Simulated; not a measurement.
# Mn⁺ in [Ar] 3d5 4s1: an all-electron calculation

Wanted: eigenvalues, radial structure and energy terms of the manganese ion Mn+.

Program: a radial shooting solver on a logarithmic mesh, Libxc functionals. Level of theory: scalar-relativistic Kohn-Sham, SCAN, spin-polarised, spherical densities, finite nucleus; open shells are filled with parallel spins first. These are calculated values, not measurements, unless marked.

### Step 1. What is computed

```
element            : manganese (Z = 25)
charge             : +1
electrons          : 24
configuration      : [Ar] 3d5 4s1
nuclear rms radius : 3.7057 fm
```

The outer shells:

Mn⁺
```
[Ar] core
3d [↑ ][↑ ][↑ ][↑ ][↑ ]
4s [↑ ]
```

### Step 2. The run

Input:

```text
Z 25
configuration [Ar] 3d5 4s1 4p0 5s0 4d0 4f0
relativity scalar-relativistic
functional scan,scan
spin polarised
nucleus finite rms 3.7057 fm
c 137.035999084
```

Command:

```
$ python run_ks.py task.json out
```

This one command runs every case of the session in turn.

Q: Predict the outcome of this run.

**Answer**, as computed:

| quantity | value |
| --- | --- |
| total energy | -1158.62130 hartree |
| exchange-correlation share of it | 4.53 % |
| −T/E | 1.0111 |
| highest occupied level | 4s up, -13.042 eV |
| most extended occupied level | 4s up, <r> = 2.69 bohr |
| radius at density 0.001 e/bohr³ | 3.87 bohr |
| maxima of the radial density | 3 |
| ionisation energy, NIST | 15.640 (exp.) eV |

What this shows: 4 principal shells are occupied and 3 maxima appear in the radial density; where shells overlap, one shows as a shoulder or not at all. Relativity lifts −T/E to 1.011. Minus the highest eigenvalue, 13.042 eV, is 83 % of the tabulated ionisation energy (15.640 eV); the potential of a semilocal functional falls off too fast, so its top eigenvalue is too shallow. Open shells are spherical and high-spin; term and fine-structure splittings are not resolved.

**Sources of the measured values.**

NIST reports: ionisation energy of Mn⁺ 15.64 eV.

Time and hardware: the run behind this took 0.25 s of wall time on one thread (processor not recorded).
